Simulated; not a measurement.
# Ca3Ga8: one candidate structure, part 2 of 3

Aim: relax Ca3Ga8 from this start, structure listed in a database for this formula (Immm, No. 71), and see where it ends.

DFT PBE, scalar-relativistic, plane waves, PAW. The steps go on from the part before.

### 3 Full relaxation

Contents of input.yaml:

```yaml
crystal:
  lattice:
    - [-2.1339416898, 2.1489051041, 12.7546586923]
    - [2.1339416898, -2.1489051041, 12.7546586923]
    - [2.1339416898, 2.1489051041, -12.7546586923]
  atoms:
    - { symbol: Ca, position: [0.0, 0.0, 0.0] }
    - { symbol: Ca, position: [0.85421031, 0.35421031, 0.5] }
    - { symbol: Ca, position: [0.14578969, 0.64578969, 0.5] }
    - { symbol: Ga, position: [0.25035604, 0.25035604, 0.0] }
    - { symbol: Ga, position: [0.74964396, 0.74964396, 0.0] }
    - { symbol: Ga, position: [0.45174216, 0.45174216, 0.0] }
    - { symbol: Ga, position: [0.54825784, 0.54825784, 0.0] }
    - { symbol: Ga, position: [0.59456226, 0.09456226, 0.5] }
    - { symbol: Ga, position: [0.40543774, 0.90543774, 0.5] }
    - { symbol: Ga, position: [0.69100162, 0.19100162, 0.5] }
    - { symbol: Ga, position: [0.30899838, 0.80899838, 0.5] }
basis:
  ecutwfc: 420
kpoints:
  mp_grid: { grid: [12, 12, 12] }
hamiltonian:
  xc: pbe
scf:
  occupations: { method: gaussian, width: 0.1 }
output:
  forces: true
  stress: true
  eigenvalues: true
relax:
  adjacent_minimum: "off"
  f_tol: 0.01
  max_steps: 80
  cell: { stress_tol: 0.05 }
```

The run is started by

```bash
$ dft run input.yaml --threads 4 --pin off --max-ram 10240MiB --backend cpu --events-out ev --progress --plain --runs-dir out
```

Standard output:

```text
Warning: RAYON_NUM_THREADS=4 ignored (pool sized by the plan → 4); use --threads N
basis.fft_grid_basis auto: the FFT boxes are laid along the combinations [[1, 0, 1], [0, 1, 1], [0, 0, 1]] of the cell's own vectors, 4.298, 4.268 and 13.109 Å long. The dense box has 30×30×90 points. Along the cell's own vectors, as sized, it would have 90×90×90, 9.00 times as many. Of the 8 symmetry operations that the crystal satisfies within crystal.symmetry.tolerance (time reversal apart; of a slab, those that keep its plane) the dense box along the cell's own vectors carries 8, and the one as laid loses 6 of those. basis.fft_grid_basis: typed keeps the cell's own vectors: state it where this run's energies or levels are differenced outside the engine with another run's, or held beside a run that keeps those vectors.
Engine: dft, aarch64-unknown-linux-gnu
Pseudopotentials: kind: paw
Pseudopotential: Ca, paw, valence charge 10, recommended cutoff 420 eV (normal), Ca.paw
Pseudopotential: Ga, paw, valence charge 13, recommended cutoff 420 eV (normal), Ga.paw
Functional definition: PBE
  parameter kappa = 0.804
  parameter beta = 0.06672455060314922
  exchange = pbe_x(kappa = kappa, mu = beta*pi^2/3)
  correlation = pbe_c(beta = beta)
Crystal: 11 atoms, lattice volume = 233.953 Å³
Basis set: ecut = 420 eV, 4527 PW (Γ), FFT grids on a1+a3, a2+a3, a3, exchange–correlation on 60×60×180 points (8 copies of the dense FFT grid, shifted against one another)
Bands: 81, of which v1, the nominal top of the filled ones, is band 67 counted from 1 (66 counted from 0)
Symmetry: 8 space group operations
Space group: Immm (ITA 71), of the structure as read, at distance tolerance 6.2e-5 Å
k-points: 280 of 1728
Non-local potential: Ca, projectors of the file, l = 0: 3, l = 1: 2, l = 2: 2
Non-local potential: Ga, projectors of the file, l = 0: 2, l = 1: 2, l = 2: 3, l = 3: 1
PAW form: soft (Blöchl's): semilocal exchange-correlation on the pseudo side does not see the compensation charge
PAW one-centre angular grid: Ca, 110 points (default); XC on 64 Gauss nodes
PAW one-centre angular grid: Ga, 590 points (default); XC on 64 Gauss nodes
Initial density: superposition of atomic densities (neutral atoms: chi_scale 0, normalization atom), corrected by the library's trained network
Initial wavefunctions: pseudopotential atomic-orbital guess
Functional: x = pbe(κ = 0.804, μ = 0.2195149727645171), c = pbe(β = 0.06672455060314922)
SCF iter   1: F=—  HF=-35719.536107 eV  |F-HF|=—  |Δ(HF+E_count)|=         —  Δρ=2.22e-3  dr2=1.00e-1  ethr=1.77e-3  ⟨swp⟩=9.5  Hψ=99996  notcnv=0  defer=143
preconditioner: auto → Kerker (q_TF=auto, 2.486 Å⁻¹)  [metal: Δε(μ)=0.001 eV  Ē_g=15.876 eV  σ=0.100 eV  W_gap=0.01  n_scr=62 (ndim 8)  ℏωp=27.5 eV  f_vac=0.000  D(μ)=3.35/eV (n_scr^D=14)]
SCF iter   2: F=—  HF=-35719.531859 eV  |F-HF|=—  |Δ(HF+E_count)|=   4.25e-3  Δρ=1.51e-3  dr2=5.42e-2  ethr=7.49e-5  ⟨swp⟩=1.0  Hψ=26320  notcnv=0  defer=171
SCF iter   3: F=—  HF=-35719.526736 eV  |F-HF|=—  |Δ(HF+E_count)|=   5.12e-3  Δρ=8.59e-4  dr2=4.93e-3  ethr=4.04e-5  ⟨swp⟩=2.0  Hψ=22879  notcnv=0  defer=171
SCF iter   4: F=—  HF=-35719.525567 eV  |F-HF|=—  |Δ(HF+E_count)|=   1.17e-3  Δρ=2.94e-4  dr2=5.51e-4  ethr=3.68e-6  ⟨swp⟩=2.1  Hψ=35913  notcnv=0  defer=171
SCF iter   5: F=—  HF=-35719.525504 eV  |F-HF|=—  |Δ(HF+E_count)|=   6.26e-5  Δρ=1.32e-4  dr2=1.84e-4  ethr=4.11e-7  ⟨swp⟩=2.4  Hψ=38476  notcnv=0  defer=171
SCF iter   6: F=—  HF=-35719.525486 eV  |F-HF|=—  |Δ(HF+E_count)|=   1.79e-5  Δρ=5.40e-5  dr2=1.40e-5  ethr=1.37e-7  ⟨swp⟩=2.0  Hψ=21553  notcnv=0  defer=171
SCF iter   7: F=—  HF=-35719.525448 eV  |F-HF|=—  |Δ(HF+E_count)|=   3.81e-5  Δρ=3.89e-5  dr2=3.37e-6  ethr=1.05e-8  ⟨swp⟩=2.0  Hψ=38258  notcnv=0  defer=179
SCF iter   8: F=—  HF=-35719.525446 eV  |F-HF|=—  |Δ(HF+E_count)|=   2.38e-6  Δρ=9.75e-6  dr2=3.22e-7  ethr=2.51e-9  ⟨swp⟩=2.0  Hψ=35967  notcnv=0  defer=179
SCF iter   9: F=-35719.525446 eV  HF=-35719.525446 eV  |F-HF|=2.84e-8  |Δ(HF+E_count)|=   2.50e-8  Δρ=3.24e-6  dr2=5.42e-8  ethr=7.46e-11  ⟨swp⟩=9.9  Hψ=105264  notcnv=0
SCF 1 converged in 9 iterations: F = -35719.525446 eV  dr2 = 5.42e-8
relax step   1: F+E_penalty+E_count = -35719.52544566 eV  Δ(F+E_penalty+E_count) = +0.000e0 eV  max|allowed force component| = 6.514e-2 eV/Å  Δτ_max = 0.0000 Å  P = +1.867 GPa  Ω = 233.953 Å³  (9 SCF iters, dr2 threshold 1.00e-7 eV, accepted)
Crystal: 11 atoms, lattice volume = 240.647 Å³
Basis set: ecut = 420 eV, 4711 PW (Γ), FFT grids on a1+a3, a2+a3, a3, exchange–correlation on 60×60×180 points (8 copies of the dense FFT grid, shifted against one another)
Initial density: handed on by an earlier stage of this run
Initial wavefunctions: those handed on with the density
iter 1 solved again at ethr=5.59e-5 eV; its pass at ethr=3.10e-3 eV (dr2=7.49e-2 eV) is discarded
SCF iter   1: F=—  HF=-35719.577018 eV  |F-HF|=—  |Δ(HF+E_count)|=         —  Δρ=1.74e-3  dr2=7.49e-2  ethr=5.59e-5  ⟨swp⟩=1.6  Hψ=121132  notcnv=0  defer=10
preconditioner: auto → Kerker (q_TF=auto, 2.475 Å⁻¹)  [metal: Δε(μ)=0.002 eV  Ē_g=15.842 eV  σ=0.100 eV  W_gap=0.01  n_scr=62 (ndim 8)  ℏωp=27.1 eV  f_vac=0.000  D(μ)=3.77/eV (n_scr^D=22)]
SCF iter   2: F=—  HF=-35719.572512 eV  |F-HF|=—  |Δ(HF+E_count)|=   4.51e-3  Δρ=1.00e-3  dr2=3.13e-2  ethr=5.59e-5  ⟨swp⟩=1.0  Hψ=22681  notcnv=0
SCF iter   3: F=—  HF=-35719.570453 eV  |F-HF|=—  |Δ(HF+E_count)|=   2.06e-3  Δρ=6.56e-4  dr2=4.01e-3  ethr=2.33e-5  ⟨swp⟩=2.4  Hψ=37715  notcnv=0
SCF iter   4: F=—  HF=-35719.569466 eV  |F-HF|=—  |Δ(HF+E_count)|=   9.87e-4  Δρ=1.98e-4  dr2=3.55e-4  ethr=2.99e-6  ⟨swp⟩=2.0  Hψ=37687  notcnv=0
SCF iter   5: F=—  HF=-35719.569400 eV  |F-HF|=—  |Δ(HF+E_count)|=   6.58e-5  Δρ=5.67e-5  dr2=2.25e-5  ethr=2.65e-7  ⟨swp⟩=2.6  Hψ=37676  notcnv=0
SCF iter   6: F=—  HF=-35719.569398 eV  |F-HF|=—  |Δ(HF+E_count)|=   2.17e-6  Δρ=2.61e-5  dr2=5.79e-6  ethr=1.68e-8  ⟨swp⟩=2.0  Hψ=31977  notcnv=0
SCF iter   7: F=—  HF=-35719.569399 eV  |F-HF|=—  |Δ(HF+E_count)|=   5.54e-7  Δρ=2.44e-5  dr2=1.20e-6  ethr=4.32e-9  ⟨swp⟩=2.0  Hψ=38150  notcnv=0
SCF iter   8: F=-35719.569397 eV  HF=-35719.569397 eV  |F-HF|=4.98e-8  |Δ(HF+E_count)|=   1.22e-6  Δρ=6.38e-6  dr2=1.19e-7  ethr=8.21e-10  ⟨swp⟩=7.9  Hψ=101305  notcnv=0
SCF 2 converged in 8 iterations: F = -35719.569397 eV  dr2 = 1.19e-7
relax step   2: F+E_penalty+E_count = -35719.56939744 eV  Δ(F+E_penalty+E_count) = -4.395e-2 eV  max|allowed force component| = 2.635e-2 eV/Å  Δτ_max = 0.0068 Å  P = +0.293 GPa  Ω = 240.647 Å³  energy of the carried Pulay correction = -1.404e-3 eV  (8 SCF iters, dr2 threshold 1.10e-6 eV, accepted)
Crystal: 11 atoms, lattice volume = 241.835 Å³
Basis set: ecut = 420 eV, 4731 PW (Γ), FFT grids on a1+a3, a2+a3, a3, exchange–correlation on 60×60×180 points (8 copies of the dense FFT grid, shifted against one another)
iter 1 solved again at ethr=3.16e-7 eV; its pass at ethr=3.10e-3 eV (dr2=4.23e-4 eV) is discarded
SCF iter   1: F=—  HF=-35719.571232 eV  |F-HF|=—  |Δ(HF+E_count)|=         —  Δρ=3.81e-4  dr2=4.83e-4  ethr=3.16e-7  ⟨swp⟩=3.0  Hψ=105389  notcnv=0
preconditioner: auto → Kerker (q_TF=auto, 2.473 Å⁻¹)  [metal: Δε(μ)=0.011 eV  Ē_g=15.783 eV  σ=0.100 eV  W_gap=0.06  n_scr=62 (ndim 8)  ℏωp=27.0 eV  f_vac=0.000  D(μ)=3.48/eV (n_scr^D=14)]
SCF iter   2: F=—  HF=-35719.571141 eV  |F-HF|=—  |Δ(HF+E_count)|=   9.12e-5  Δρ=2.16e-4  dr2=1.91e-4  ethr=3.16e-7  ⟨swp⟩=2.7  Hψ=40713  notcnv=0
SCF iter   3: F=—  HF=-35719.571101 eV  |F-HF|=—  |Δ(HF+E_count)|=   4.06e-5  Δρ=1.02e-4  dr2=4.30e-5  ethr=1.43e-7  ⟨swp⟩=2.0  Hψ=40182  notcnv=0
SCF iter   4: F=—  HF=-35719.571082 eV  |F-HF|=—  |Δ(HF+E_count)|=   1.90e-5  Δρ=3.65e-5  dr2=1.12e-5  ethr=3.21e-8  ⟨swp⟩=2.0  Hψ=38102  notcnv=0
SCF iter   5: F=—  HF=-35719.571081 eV  |F-HF|=—  |Δ(HF+E_count)|=   7.68e-7  Δρ=1.14e-5  dr2=1.50e-6  ethr=8.37e-9  ⟨swp⟩=1.8  Hψ=23007  notcnv=0
SCF iter   6: F=-35719.571081 eV  HF=-35719.571081 eV  |F-HF|=1.05e-7  |Δ(HF+E_count)|=   8.62e-8  Δρ=3.72e-6  dr2=1.18e-7  ethr=3.74e-10  ⟨swp⟩=6.6  Hψ=97483  notcnv=0
SCF 3 converged in 6 iterations: F = -35719.571081 eV  dr2 = 1.18e-7
relax step   3: F+E_penalty+E_count = -35719.57108063 eV  Δ(F+E_penalty+E_count) = -1.683e-3 eV  max|allowed force component| = 8.605e-3 eV/Å  Δτ_max = 0.0059 Å  P = +0.016 GPa  Ω = 241.835 Å³  energy of the carried Pulay correction = -1.649e-3 eV  (6 SCF iters, dr2 threshold 5.01e-7 eV, accepted)
[... 13 lines left out ...]
relax step   4: F+E_penalty+E_count = -35719.57113709 eV  Δ(F+E_penalty+E_count) = -5.646e-5 eV  max|allowed force component| = 4.043e-3 eV/Å  Δτ_max = 0.0038 Å  P = -0.007 GPa  Ω = 241.916 Å³  energy of the carried Pulay correction = -1.666e-3 eV  (8 SCF iters, dr2 threshold 9.30e-9 eV, accepted)
Initial wavefunctions: pseudopotential atomic-orbital guess (no wavefunctions were taken with the density)
iter 1 solved again at ethr=2.93e-7 eV; its pass at ethr=3.10e-3 eV (dr2=3.92e-4 eV) is discarded
SCF iter   1: F=—  HF=-35719.566500 eV  |F-HF|=—  |Δ(HF+E_count)|=         —  Δρ=5.58e-4  dr2=1.74e-5  ethr=2.93e-7  ⟨swp⟩=3.0  Hψ=150564  notcnv=0
preconditioner: auto → Kerker (q_TF=auto, 2.472 Å⁻¹)  [metal: Δε(μ)=0.012 eV  Ē_g=15.773 eV  σ=0.100 eV  W_gap=0.07  n_scr=62 (ndim 8)  ℏωp=27.0 eV  f_vac=0.000  D(μ)=3.50/eV (n_scr^D=14)]
SCF iter   2: F=—  HF=-35719.571180 eV  |F-HF|=—  |Δ(HF+E_count)|=   4.68e-3  Δρ=2.84e-4  dr2=5.27e-6  ethr=1.30e-8  ⟨swp⟩=2.8  Hψ=41414  notcnv=0
SCF iter   3: F=—  HF=-35719.572697 eV  |F-HF|=—  |Δ(HF+E_count)|=   1.52e-3  Δρ=3.28e-5  dr2=1.32e-7  ethr=3.93e-9  ⟨swp⟩=2.0  Hψ=38083  notcnv=0
SCF iter   4: F=—  HF=-35719.572717 eV  |F-HF|=—  |Δ(HF+E_count)|=   2.00e-5  Δρ=3.90e-6  dr2=2.11e-8  ethr=9.86e-11  ⟨swp⟩=2.0  Hψ=38098  notcnv=0
SCF iter   5: F=—  HF=-35719.572717 eV  |F-HF|=—  |Δ(HF+E_count)|=   7.65e-8  Δρ=1.11e-6  dr2=3.88e-9  ethr=1.58e-11  ⟨swp⟩=2.4  Hψ=35961  notcnv=0
SCF iter   6: F=—  HF=-35719.572717 eV  |F-HF|=—  |Δ(HF+E_count)|=   1.14e-9  Δρ=5.85e-7  dr2=9.14e-10  ethr=2.89e-12  ⟨swp⟩=2.0  Hψ=37056  notcnv=0
SCF iter   7: F=—  HF=-35719.572717 eV  |F-HF|=—  |Δ(HF+E_count)|=   3.57e-9  Δρ=2.60e-7  dr2=3.07e-10  ethr=1.00e-12  ⟨swp⟩=2.5  Hψ=36505  notcnv=0
SCF iter   8: F=—  HF=-35719.572717 eV  |F-HF|=—  |Δ(HF+E_count)|=  1.46e-10  Δρ=1.43e-7  dr2=1.18e-10  ethr=1.00e-12  ⟨swp⟩=4.3  Hψ=77888  notcnv=0
SCF iter   9: F=-35719.572717 eV  HF=-35719.572717 eV  |F-HF|=0.00e0  |Δ(HF+E_count)|=  4.37e-11  Δρ=1.96e-8  dr2=8.22e-13  ethr=1.00e-12  ⟨swp⟩=4.0  Hψ=64409  notcnv=0
SCF 5 converged in 9 iterations: F = -35719.572717 eV  dr2 = 8.22e-13
relax step   5: F+E_penalty+E_count = -35719.57271732 eV  Δ(F+E_penalty+E_count) = -1.580e-3 eV  max|allowed force component| = 4.072e-3 eV/Å  Δτ_max = 0.0000 Å  P = -0.010 GPa  Ω = 241.916 Å³  stress off target by 1.62e-2 GPa  SCF on the basis re-selected at this cell (its energy is not comparable with the rows above)  (9 SCF iters)
basis re-selected at this cell: Δ(F+E_penalty+E_count) = -1.580e-3 eV, ΔP = -0.003 GPa vs the last step (what re-selecting the basis moved, of the pressure what is left beyond the Pulay correction that the steps carried, after the strain that the cell walked since its last selection, with what the two solves' SCF thresholds leave and, on support functions, any second-order correction that the steps lacked; it is no measure of the basis error at this ecutwfc). This SCF's stress stands 1.62e-2 GPa from its target on what of the cell is left free (relax.cell.stress_tol is 5.00e-2 GPa) and its largest allowed force component is 4.07e-3 eV/Å (relax.f_tol is 1.00e-2 eV/Å): within both
SCF converged after 9 iterations
Free energy (F): -35719.572717 eV
Harris-Foulkes:  -35719.572717 eV  (|F-HF|=0.00e0)
Internal energy: -35719.555229 eV  (E = F + TS)
E sigma→0 (E₀):  -35719.563973 eV
Entropy (-TS):   -0.017489 eV (-1.590 meV/atom)
Fermi energy:    8.696023 eV
--- Per-component energies (eV) ---
  E_band       = -784.854428
  E_kinetic    = 1758.530972
  E_local      = -18634.553279  (includes V_loc(G=0)·N_el)
  E_nonlocal   = 3569.814413
  E_hartree    = 8476.677564
  E_xc         = -968.238477
  E_vxc        = -982.002678  (∫ρ·V_xc dr)
  E_paw        = -18465.894656  (= ΣΔE_a)
  E_vpaw       = -3449.998008  (= ΣTr[D̂ρ^β])
  E_aug_tail   = -0.000929  (compensation charges beyond the density's cutoff)
  E_ewald      = -11455.890838
  E_smearing   = -0.017489  (= −TS)
  E_closure    = 0.000000  (closes the sum)
  Σ components = -35719.572717   (vs F -35719.572717, Δ=0.00e0)
--- Forces (eV/Å), atoms counted from 1 ---
  atom   1  Ca     0.00000000     0.00000000     0.00000000
  atom   2  Ca     0.00000000     0.00000000    -0.00127461
  atom   3  Ca     0.00000000     0.00000000     0.00127461
  atom   4  Ga     0.00000000     0.00000000     0.00022986
  atom   5  Ga     0.00000000     0.00000000    -0.00022986
  atom   6  Ga     0.00000000     0.00000000     0.00407175
  atom   7  Ga     0.00000000     0.00000000    -0.00407175
  atom   8  Ga     0.00000000     0.00000000     0.00221930
  atom   9  Ga     0.00000000     0.00000000    -0.00221930
  atom  10  Ga     0.00000000     0.00000000     0.00019813
  atom  11  Ga     0.00000000     0.00000000    -0.00019813
  max |Σ_I F_I| component: 0.00e0 eV/Å
--- Stress (GPa, compression-positive) ---
       -0.016191       0.000000       0.000000
        0.000000      -0.014385       0.000000
        0.000000       0.000000       0.001632
  P = ⅓ Tr σ = -0.0096 GPa (-0.096 kbar)
--- Band table (eV; the first three rows and the last of 280) ---
  k-point 0: bands = ["-32.7414", "-32.7414", "-32.4857", "-13.7650", "-13.7644", "-13.7538", "-13.7538", "-13.7331", "-13.7331", "-13.5173", "-13.4899", "-13.4856", "-6.4454", "-6.4288", "-6.4044", "-6.3982", "-6.3883", "-6.3172", "-6.3074", "-6.3026", "-6.2673", "-6.2228", "-6.1656", "-6.1455", "-6.1216", "-6.1042", "-6.0878", "-6.0867", "-6.0784", "-6.0635", "-6.0629", "-6.0589", "-6.0442", "-6.0421", "-6.0396", "-6.0107", "-6.0083", "-5.9972", "-5.9902", "-5.9518", "-5.8670", "-5.8623", "-5.8484", "-5.8014", "-5.7688", "-5.7670", "-5.7506", "-5.7384", "-5.7380", "-5.7244", "-5.6721", "-5.6671", "-1.6911", "-0.2077", "0.2228", "2.2644", "3.0405", "6.0492", "6.4498", "6.4787", "6.6127", "6.6894", "7.5981", "8.1843", "8.3490", "8.6307", "8.8176", "9.2901", "9.3880", "9.7299", "9.8210", "9.8632", "11.0466", "11.3232", "11.8474", "11.9324", "12.0014", "12.0938", "12.1101", "12.1495", "12.2505"]
  k-point 1: bands = ["-32.7412", "-32.7412", "-32.4855", "-13.7644", "-13.7639", "-13.7558", "-13.7558", "-13.7351", "-13.7351", "-13.5195", "-13.4894", "-13.4875", "-6.4383", "-6.4279", "-6.4046", "-6.3971", "-6.3755", "-6.3250", "-6.3072", "-6.3067", "-6.2525", "-6.2263", "-6.1725", "-6.1486", "-6.1304", "-6.1112", "-6.0962", "-6.0911", "-6.0791", "-6.0716", "-6.0645", "-6.0624", "-6.0426", "-6.0403", "-6.0348", "-6.0108", "-6.0058", "-5.9953", "-5.9920", "-5.9510", "-5.8691", "-5.8522", "-5.8487", "-5.8104", "-5.7686", "-5.7605", "-5.7400", "-5.7376", "-5.7329", "-5.7231", "-5.6997", "-5.6357", "-1.5818", "-0.1189", "0.3057", "2.3066", "3.0923", "5.0312", "6.0818", "6.5125", "6.5620", "7.1351", "7.6899", "7.8763", "7.9435", "8.4188", "8.7419", "9.3610", "9.6543", "9.8275", "10.1805", "10.2564", "11.3090", "11.3594", "11.5716", "11.6281", "11.6524", "11.8956", "12.0615", "12.0636", "12.3582"]
  k-point 2: bands = ["-32.7408", "-32.7407", "-32.4851", "-13.7629", "-13.7624", "-13.7611", "-13.7611", "-13.7404", "-13.7403", "-13.5251", "-13.4925", "-13.4880", "-6.4271", "-6.4252", "-6.3933", "-6.3884", "-6.3505", "-6.3423", "-6.3198", "-6.2954", "-6.2393", "-6.2308", "-6.1875", "-6.1560", "-6.1521", "-6.1431", "-6.1061", "-6.1030", "-6.0822", "-6.0804", "-6.0674", "-6.0640", "-6.0481", "-6.0367", "-6.0294", "-6.0122", "-6.0015", "-5.9910", "-5.9883", "-5.9485", "-5.8747", "-5.8486", "-5.8358", "-5.8200", "-5.7719", "-5.7452", "-5.7437", "-5.7225", "-5.7206", "-5.7135", "-5.7110", "-5.6041", "-1.2562", "0.1374", "0.5384", "2.4130", "3.1870", "4.0512", "5.5165", "6.0042", "6.0254", "6.7260", "7.2086", "7.7565", "8.0063", "8.0525", "8.6665", "9.2906", "10.1790", "10.1880", "10.2729", "10.6918", "10.8994", "11.1519", "11.3587", "11.7000", "11.7736", "12.0686", "12.1123", "12.3195", "12.4792"]
  k-point 279: bands = ["-32.7414", "-32.7414", "-32.4857", "-13.7658", "-13.7636", "-13.7538", "-13.7538", "-13.7332", "-13.7331", "-13.5173", "-13.4899", "-13.4856", "-6.4454", "-6.4292", "-6.4043", "-6.3982", "-6.3875", "-6.3176", "-6.3074", "-6.3025", "-6.2674", "-6.2288", "-6.1522", "-6.1455", "-6.1197", "-6.1085", "-6.0878", "-6.0811", "-6.0782", "-6.0643", "-6.0641", "-6.0628", "-6.0451", "-6.0420", "-6.0386", "-6.0329", "-6.0113", "-5.9968", "-5.9710", "-5.9529", "-5.8594", "-5.8552", "-5.8514", "-5.8105", "-5.7714", "-5.7668", "-5.7516", "-5.7384", "-5.7372", "-5.7244", "-5.6712", "-5.6661", "-1.6808", "-0.4097", "0.7469", "1.4343", "4.5123", "4.5493", "6.0513", "6.4502", "6.4737", "7.6610", "8.0958", "8.3909", "8.4675", "8.5581", "8.9236", "8.9831", "9.5017", "9.7987", "9.8711", "9.9146", "9.9447", "11.0217", "11.9552", "11.9734", "12.0149", "12.0520", "12.0715", "12.2352", "12.2459"]
--- Relaxed structure (4 steps of the walk, 4 accepted, 1 SCFs on fresh bases) ---
  F+E_penalty+E_count = -35719.57271732 eV   max|allowed force component| = 4.072e-3 eV/Å   (the final SCF, on the basis selected at the relaxed cell)
  cell:  # Å, volume = 241.9159 Å³
    - [-2.160731709839297, 2.168809521364637, 12.905717220904625]
    - [2.160731709839297, -2.168809521364637, 12.905717220904625]
    - [2.160731709839297, 2.168809521364637, -12.905717220904625]
  atoms:
    - { symbol: Ca, position: [-1.9319182943291957e-21, -1.9319182943291867e-21, 7.977610882060884e-37] }
    - { symbol: Ca, position: [0.8547442193705962, 0.35474421937059614, 0.49999999999999994] }
    - { symbol: Ca, position: [0.14525578062940384, 0.6452557806294037, 0.4999999999999999] }
    - { symbol: Ga, position: [0.24988869821202234, 0.24988869821202234, 1.2079289735362683e-35] }
    - { symbol: Ga, position: [0.7501113017879776, 0.7501113017879776, -3.3046824853263697e-35] }
    - { symbol: Ga, position: [0.45180692606823597, 0.45180692606823597, -2.1843852577331982e-35] }
    - { symbol: Ga, position: [0.548193073931764, 0.548193073931764, 3.855869478746007e-35] }
    - { symbol: Ga, position: [0.5944929311384367, 0.09449293113843674, 0.5] }
    - { symbol: Ga, position: [0.40550706886156324, 0.9055070688615632, 0.5] }
    - { symbol: Ga, position: [0.6908351254382752, 0.19083512543827516, 0.5] }
    - { symbol: Ga, position: [0.3091648745617249, 0.8091648745617248, 0.4999999999999999] }
```

Run time: 8.7 min. Hardware: 4 threads of Arm Neoverse V1, shared host; peak memory 3.3 GiB.

The steps of the relaxation:

| step | E - E(step 1) (eV/cell) | largest force component (eV/Å) | pressure (GPa) | volume (Å³) |
| --- | --- | --- | --- | --- |
| 1 | 0.0000 | 0.0651 | 1.87 | 233.95 |
| 2 | -0.0440 | 0.0263 | 0.29 | 240.65 |
| 3 | -0.0456 | 0.0086 | 0.02 | 241.83 |
| 4 | -0.0457 | 0.0040 | -0.01 | 241.92 |
| 5 | -0.0473 | 0.0041 | -0.01 | 241.92 |

Step 1 is the start. Step 5 repeats the geometry before it on a plane-wave basis chosen anew for that cell, so its energy need not be comparable with the rows above.

Lengths and angles in the start's conventional setting:

|  | before | after | change |
| --- | --- | --- | --- |
| a (Å) | 4.268 | 4.321 | +1.3 % |
| b (Å) | 4.298 | 4.338 | +0.9 % |
| c (Å) | 25.509 | 25.811 | +1.2 % |
| volume (Å³/atom) | 21.27 | 21.99 | +3.4 % |
| shortest distance (Å) | 2.439 | 2.469 | +1.2 % |
| space group (0.01 Å) | Immm | Immm | same |

The run keeps the 8 symmetry operations of the start, so it could not have lowered the symmetry.

(Continued in part 3 of 3.)
